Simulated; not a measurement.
# Sr2Rh: pressure against volume

How stiff is Sr2Rh, and at what volume does the pressure vanish? The cell is scaled evenly, atoms carried along, and solved with LAPW, PAW and all-electron datasets made for the crystal.

Computed with an electronic-structure code (DFT LDA, scalar-relativistic, unless a step's input says otherwise).

**1. The starting structure**

Symmetry: Fm-3m, No. 225, cubic system. Conventional cell: a = 7.302 Å, b = 7.302 Å, c = 7.302 Å, α = 90.00°, β = 90.00°, γ = 90.00°. Around Sr (site symmetry -43m) lie 4 Rh at 3.16 Å. Around Rh (site symmetry m-3m) lie 8 Sr at 3.16 Å.

Structure file:

```xyz
3
Lattice="0.0000 3.6510 3.6510 3.6510 0.0000 3.6510 3.6510 3.6510 0.0000" Properties=species:S:1:pos:R:3 pbc="T T T"
Sr    5.4764    5.4764    5.4764
Sr    1.8255    1.8255    1.8255
Rh    0.0000    0.0000    0.0000
```

Atoms are numbered in the order of the input: Sr1, Sr2, Rh3.

**2. Volume × 0.9405, LAPW**

The input, input.yaml:

```yaml
crystal:
  lattice:
    - [0.0, 3.5770589148, 3.5770589148]
    - [3.5770589148, 0.0, 3.5770589148]
    - [3.5770589148, 3.5770589148, 0.0]
  atoms:
    - { symbol: Sr, position: [0.75, 0.75, 0.75] }
    - { symbol: Sr, position: [0.25, 0.25, 0.25] }
    - { symbol: Rh, position: [0.0, 0.0, 0.0] }
kpoints:
  mp_grid: { grid: [10, 10, 10] }
scf:
  occupations: { method: fermi_dirac, width: 0.05 }
hamiltonian:
  xc: lda
  pseudopotentials: { kind: all_electron, lapw: { basis_error: 0.001 } }
output:
  forces: true
  stress: true
  eigenvalues: true
```

Started as:

```
$ dft run input.yaml --threads 1 --pin off --max-ram 4096MiB --backend cpu --events-out ev --progress --plain --runs-dir out
```

The program printed (excerpt; [...] marks lines left out):

```text
LAPW: plane waves up to 6.814 Å⁻¹, error target 1.0e-3 eV per atom; small_component_spin mean_spin; Sr in spheres of 1.459 Å, 28 of its electrons in bands, Dirac shells []; Rh in spheres of 1.639 Å, 17 of its electrons in bands, Dirac shells []
[...]
Pseudopotentials: kind: all_electron
Pseudopotential: Sr, LAPW, valence charge 28, Koelling and Harmon's equation, gaussian nucleus
Pseudopotential: Rh, LAPW, valence charge 17, Koelling and Harmon's equation, gaussian nucleus
Functional definition: SPW92
[...]
Crystal: 3 atoms, lattice volume = 91.539 Å³
Basis set: ecut = 176.90517232440246 eV, 531 PW (Γ), exchange–correlation at level 2
Bands: 44, of which v1, the nominal top of the filled ones, is band 37 counted from 1 (36 counted from 0)
Symmetry: 48 space group operations
Space group: Fm-3m (ITA 225), of the structure as read, at distance tolerance 4.5e-5 Å
k-points: 47 of 1000
[...]
SCF iter   1: F=—  HF=-302902.732778 eV  |F-HF|=—  |Δ(HF+E_count)|=         —  Δρ=2.48e-2  dr2=1.84e0  ethr=2.52e-3  ⟨swp⟩=2.0  Hψ=12506  notcnv=0
[...]
the basis was enlarged: its passes take 125.3 KiB over the memory plan, 1 of 1 planned eigensolver slots
[...]
SCF iter  10: F=-302902.195788 eV  HF=-302902.195788 eV  |F-HF|=1.28e-8  |Δ(HF+E_count)|=   5.94e-9  Δρ=1.42e-6  dr2=4.63e-9  ethr=8.42e-11  ⟨swp⟩=2.1  Hψ=6393  notcnv=0
[...]
SCF converged after 10 iterations
Free energy (F): -302902.195788 eV
[...]
E sigma→0 (E₀):  -302902.184012 eV
Entropy (-TS):   -0.023552 eV (-7.851 meV/atom)
Fermi energy:    10.321299 eV
[...]
--- Forces (eV/Å), atoms counted from 1 ---
  atom   1  Sr     0.00000000    -0.00000000     0.00000000
  atom   2  Sr     0.00000000    -0.00000000     0.00000000
  atom   3  Rh    -0.00000000     0.00000000    -0.00000000
[...]
--- Stress (GPa, compression-positive) ---
       -1.231198       0.000000       0.000000
        0.000000      -1.231198      -0.000000
        0.000000      -0.000000      -1.231198
  P = ⅓ Tr σ = -1.2312 GPa (-12.312 kbar)
--- Band table (eV; the first three rows and the last of 47) ---
[...]
```

Wall time 94 s (1 thread of Intel Xeon at 2.50GHz (Skylake/Cascade Lake), shared host); peak memory 0.45 GiB.

Result: pressure -1.23 GPa; no gap.

**3. Volume × 0.9405, PAW**

input.yaml: that of step 2 with these lines changed.

```diff
@@ -15,3 +15,3 @@
   xc: lda
-  pseudopotentials: { kind: all_electron, lapw: { basis_error: 0.001 } }
+  pseudopotentials: { kind: paw }
 output:
@@ -20 +20,2 @@
   eigenvalues: true
+  efg: { contact_densities: true }
```

Started as:

```
$ dft run input.yaml --threads 1 --pin off --max-ram 4096MiB --backend cpu --events-out ev --progress --plain --runs-dir out
```

The program printed (excerpt; [...] marks lines left out):

```text
Sr, Rh: output.efg is read without spin–orbit coupling, which moves field gradients at and beside such atoms by some per cent and up to a factor of two; PAW files take it under magnetization.noncollinear and magnetization.spin_orbit
[...]
Pseudopotentials: kind: paw
Pseudopotential: Sr, paw, valence charge 10, recommended cutoff 420 eV (normal)
Pseudopotential: Rh, paw, valence charge 17, recommended cutoff 420 eV (normal)
Functional definition: SPW92
[...]
Crystal: 3 atoms, lattice volume = 91.539 Å³
Basis set: ecut = 420 eV, 1807 PW (Γ)
Bands: 23, of which v1, the nominal top of the filled ones, is band 19 counted from 1 (18 counted from 0)
Symmetry: 48 space group operations
Space group: Fm-3m (ITA 225), of the structure as read, at distance tolerance 4.5e-5 Å
k-points: 47 of 1000
[...]
  atom   2  Sr     0.00000000     0.00000000     0.00000000
  atom   3  Rh    -0.00000000     0.00000000     0.00000000
[...]
--- Stress (GPa, compression-positive) ---
       -1.229035      -0.000000      -0.000000
       -0.000000      -1.229035      -0.000000
       -0.000000       0.000000      -1.229035
  P = ⅓ Tr σ = -1.2290 GPa (-12.290 kbar)
--- PAW observables at the nuclei: V_zz in 10²¹ V/m², potentials from the cell's mean, atoms counted from 1 ---
  atom   1  Sr V_zz =    +0.000000   η = 0.0000   by run symmetry: forbidden
            electrostatic potential = -5510.066541 V   contact ρ = 399285.573625 e/Å³
  atom   2  Sr V_zz =    +0.000000   η = 0.0000   by run symmetry: forbidden
            electrostatic potential = -5510.066541 V   contact ρ = 399285.573625 e/Å³
  atom   3  Rh V_zz =    -0.000000   η = 0.0000   by run symmetry: forbidden
            electrostatic potential = -7017.298169 V   contact ρ = 786636.680832 e/Å³
--- Band table (eV; the first three rows and the last of 47) ---
[... band rows left out ...]
[...]
```

Wall time 15 s (1 thread of Intel Xeon at 2.50GHz (Skylake/Cascade Lake), shared host); peak memory 0.44 GiB.

In short: pressure -1.23 GPa; no gap.

**4. Volume × 0.9405, crystal datasets**

input.yaml: that of step 3 with these lines changed.

```diff
@@ -15,3 +15,3 @@
   xc: lda
-  pseudopotentials: { kind: paw }
+  pseudopotentials: { kind: all_electron, datasets: crystal }
 output:
```

Started as:

```
$ dft run input.yaml --threads 1 --pin off --max-ram 4096MiB --backend cpu --events-out ev --progress --plain --runs-dir out
```

The program printed (excerpt; [...] marks lines left out):

```text
[...]
Sr, Rh: output.efg is read without spin–orbit coupling, which moves field gradients at and beside such atoms by some per cent and up to a factor of two; PAW files take it under magnetization.noncollinear and magnetization.spin_orbit
[...]
Pseudopotentials: kind: all_electron
Pseudopotential: Sr, paw, valence charge 10, recommended cutoff 240 eV (normal), Koelling and Harmon's equation, gaussian nucleus
Pseudopotential: Rh, paw, valence charge 17, recommended cutoff 240 eV (normal), Koelling and Harmon's equation, gaussian nucleus
Functional definition: SPW92
[...]
Crystal: 3 atoms, lattice volume = 91.539 Å³
Basis set: ecut = 240 eV, 749 PW (Γ)
Bands: 23, of which v1, the nominal top of the filled ones, is band 19 counted from 1 (18 counted from 0)
Symmetry: 48 space group operations
Space group: Fm-3m (ITA 225), of the structure as read, at distance tolerance 4.5e-5 Å
[...]
       -1.232678       0.000000      -0.000000
        0.000000      -1.232678      -0.000000
       -0.000000       0.000000      -1.232678
  P = ⅓ Tr σ = -1.2327 GPa (-12.327 kbar)
--- PAW observables at the nuclei: V_zz in 10²¹ V/m², potentials from the cell's mean, atoms counted from 1 ---
  atom   1  Sr V_zz =    -0.000000   η = 0.0000   by run symmetry: forbidden
            electrostatic potential = -5505.946686 V   contact ρ = 399347.805920 e/Å³
  atom   2  Sr V_zz =    -0.000000   η = 0.0000   by run symmetry: forbidden
            electrostatic potential = -5505.946686 V   contact ρ = 399347.805920 e/Å³
  atom   3  Rh V_zz =    -0.000000   η = 0.0000   by run symmetry: forbidden
            electrostatic potential = -7013.198772 V   contact ρ = 786648.795535 e/Å³
--- Band table (eV; the first three rows and the last of 47) ---
  k-point 0: bands = ["-66.5541", "-34.5536", "-34.5536", "-34.5536", "-24.7587", "-24.6177", "-7.0256", "-7.0256", "-7.0256", "-6.5756", "-6.5756", "-6.5756", "6.3921", "8.6380", "8.6380", "9.2113", "9.2113", "9.2113", "10.9258", "10.9258"]
[...]
```

Wall time 42 s (1 thread of Intel Xeon at 2.50GHz (Skylake/Cascade Lake), shared host); peak memory 0.56 GiB.

Result: pressure -1.23 GPa; no gap.

**5. Volume × 0.97, LAPW**

The input, input.yaml:

```yaml
crystal:
  lattice:
    - [0.0, 3.614074254, 3.614074254]
    - [3.614074254, 0.0, 3.614074254]
    - [3.614074254, 3.614074254, 0.0]
  atoms:
    - { symbol: Sr, position: [0.75, 0.75, 0.75] }
    - { symbol: Sr, position: [0.25, 0.25, 0.25] }
    - { symbol: Rh, position: [0.0, 0.0, 0.0] }
kpoints:
  mp_grid: { grid: [10, 10, 10] }
scf:
  occupations: { method: fermi_dirac, width: 0.05 }
hamiltonian:
  xc: lda
  pseudopotentials: { kind: all_electron, lapw: { basis_error: 0.001 } }
output:
  forces: true
  stress: true
  eigenvalues: true
```

Started as:

```
$ dft run input.yaml --threads 1 --pin off --max-ram 4096MiB --backend cpu --events-out ev --progress --plain --runs-dir out
```

The program printed (excerpt; [...] marks lines left out):

```text
LAPW: plane waves up to 6.736 Å⁻¹, error target 1.0e-3 eV per atom; small_component_spin mean_spin; Sr in spheres of 1.475 Å, 26 of its electrons in bands, Dirac shells []; Rh in spheres of 1.655 Å, 17 of its electrons in bands, Dirac shells []
[...]
Pseudopotentials: kind: all_electron
Pseudopotential: Sr, LAPW, valence charge 26, Koelling and Harmon's equation, gaussian nucleus
Pseudopotential: Rh, LAPW, valence charge 17, Koelling and Harmon's equation, gaussian nucleus
Functional definition: SPW92
[...]
Crystal: 3 atoms, lattice volume = 94.411 Å³
Basis set: ecut = 172.89274473094522 eV, 531 PW (Γ), exchange–correlation at level 2
Bands: 42, of which v1, the nominal top of the filled ones, is band 35 counted from 1 (34 counted from 0)
Symmetry: 48 space group operations
Space group: Fm-3m (ITA 225), of the structure as read, at distance tolerance 4.6e-5 Å
k-points: 47 of 1000
[...]
the basis was enlarged: its passes take 122.1 KiB over the memory plan, 1 of 1 planned eigensolver slots
[...]
SCF iter  10: F=-302902.164516 eV  HF=-302902.164516 eV  |F-HF|=1.50e-8  |Δ(HF+E_count)|=   8.67e-9  Δρ=1.47e-6  dr2=5.47e-9  ethr=9.73e-11  ⟨swp⟩=2.0  Hψ=6108  notcnv=0
[...]
SCF converged after 10 iterations
Free energy (F): -302902.164516 eV
[...]
E sigma→0 (E₀):  -302902.152753 eV
Entropy (-TS):   -0.023527 eV (-7.842 meV/atom)
Fermi energy:    9.920989 eV
[...]
--- Forces (eV/Å), atoms counted from 1 ---
  atom   1  Sr     0.00000000    -0.00000000    -0.00000000
  atom   2  Sr     0.00000000     0.00000000    -0.00000000
  atom   3  Rh    -0.00000000     0.00000000     0.00000000
[...]
--- Stress (GPa, compression-positive) ---
       -2.229604      -0.000000       0.000000
       -0.000000      -2.229604       0.000000
        0.000000       0.000000      -2.229604
  P = ⅓ Tr σ = -2.2296 GPa (-22.296 kbar)
--- Band table (eV; the first three rows and the last of 47) ---
[...]
```

Wall time 76 s (1 thread of Intel Xeon at 2.50GHz (Skylake/Cascade Lake), shared host); peak memory 0.44 GiB.

Read from it: pressure -2.23 GPa; no gap.

**6. Volume × 0.97, PAW**

input.yaml: that of step 5 with these lines changed.

```diff
@@ -15,3 +15,3 @@
   xc: lda
-  pseudopotentials: { kind: all_electron, lapw: { basis_error: 0.001 } }
+  pseudopotentials: { kind: paw }
 output:
@@ -20 +20,6 @@
   eigenvalues: true
+  efg: { contact_densities: true }
+  write_density: true
+  write_potential: true
+  elf: true
+  volumetric_format: npy
```

Started as:

```
$ dft run input.yaml --threads 1 --pin off --max-ram 4096MiB --backend cpu --events-out ev --progress --plain --runs-dir out
```

The program printed (excerpt; [...] marks lines left out):

```text
Sr, Rh: output.efg is read without spin–orbit coupling, which moves field gradients at and beside such atoms by some per cent and up to a factor of two; PAW files take it under magnetization.noncollinear and magnetization.spin_orbit
[...]
Pseudopotentials: kind: paw
Pseudopotential: Sr, paw, valence charge 10, recommended cutoff 420 eV (normal)
Pseudopotential: Rh, paw, valence charge 17, recommended cutoff 420 eV (normal)
Functional definition: SPW92
[...]
Crystal: 3 atoms, lattice volume = 94.411 Å³
Basis set: ecut = 420 eV, 1837 PW (Γ)
Bands: 23, of which v1, the nominal top of the filled ones, is band 19 counted from 1 (18 counted from 0)
Symmetry: 48 space group operations
Space group: Fm-3m (ITA 225), of the structure as read, at distance tolerance 4.6e-5 Å
k-points: 47 of 1000
[...]
  atom   2  Sr    -0.00000000     0.00000000     0.00000000
  atom   3  Rh    -0.00000000     0.00000000     0.00000000
[...]
--- Stress (GPa, compression-positive) ---
       -2.227548       0.000000       0.000000
        0.000000      -2.227548       0.000000
        0.000000       0.000000      -2.227548
  P = ⅓ Tr σ = -2.2275 GPa (-22.275 kbar)
--- PAW observables at the nuclei: V_zz in 10²¹ V/m², potentials from the cell's mean, atoms counted from 1 ---
  atom   1  Sr V_zz =    +0.000000   η = 0.0000   by run symmetry: forbidden
            electrostatic potential = -5509.592113 V   contact ρ = 399285.113838 e/Å³
  atom   2  Sr V_zz =    +0.000000   η = 0.0000   by run symmetry: forbidden
            electrostatic potential = -5509.592113 V   contact ρ = 399285.113838 e/Å³
  atom   3  Rh V_zz =    -0.000000   η = 0.0000   by run symmetry: forbidden
            electrostatic potential = -7016.925788 V   contact ρ = 786633.345882 e/Å³
--- Band table (eV; the first three rows and the last of 47) ---
[... band rows left out ...]
[...]
```

Wall time 20 s (1 thread of Intel Xeon at 2.50GHz (Skylake/Cascade Lake), shared host); peak memory 0.46 GiB.

In short: pressure -2.23 GPa; no gap.

(Continued in part 2 of 2.)
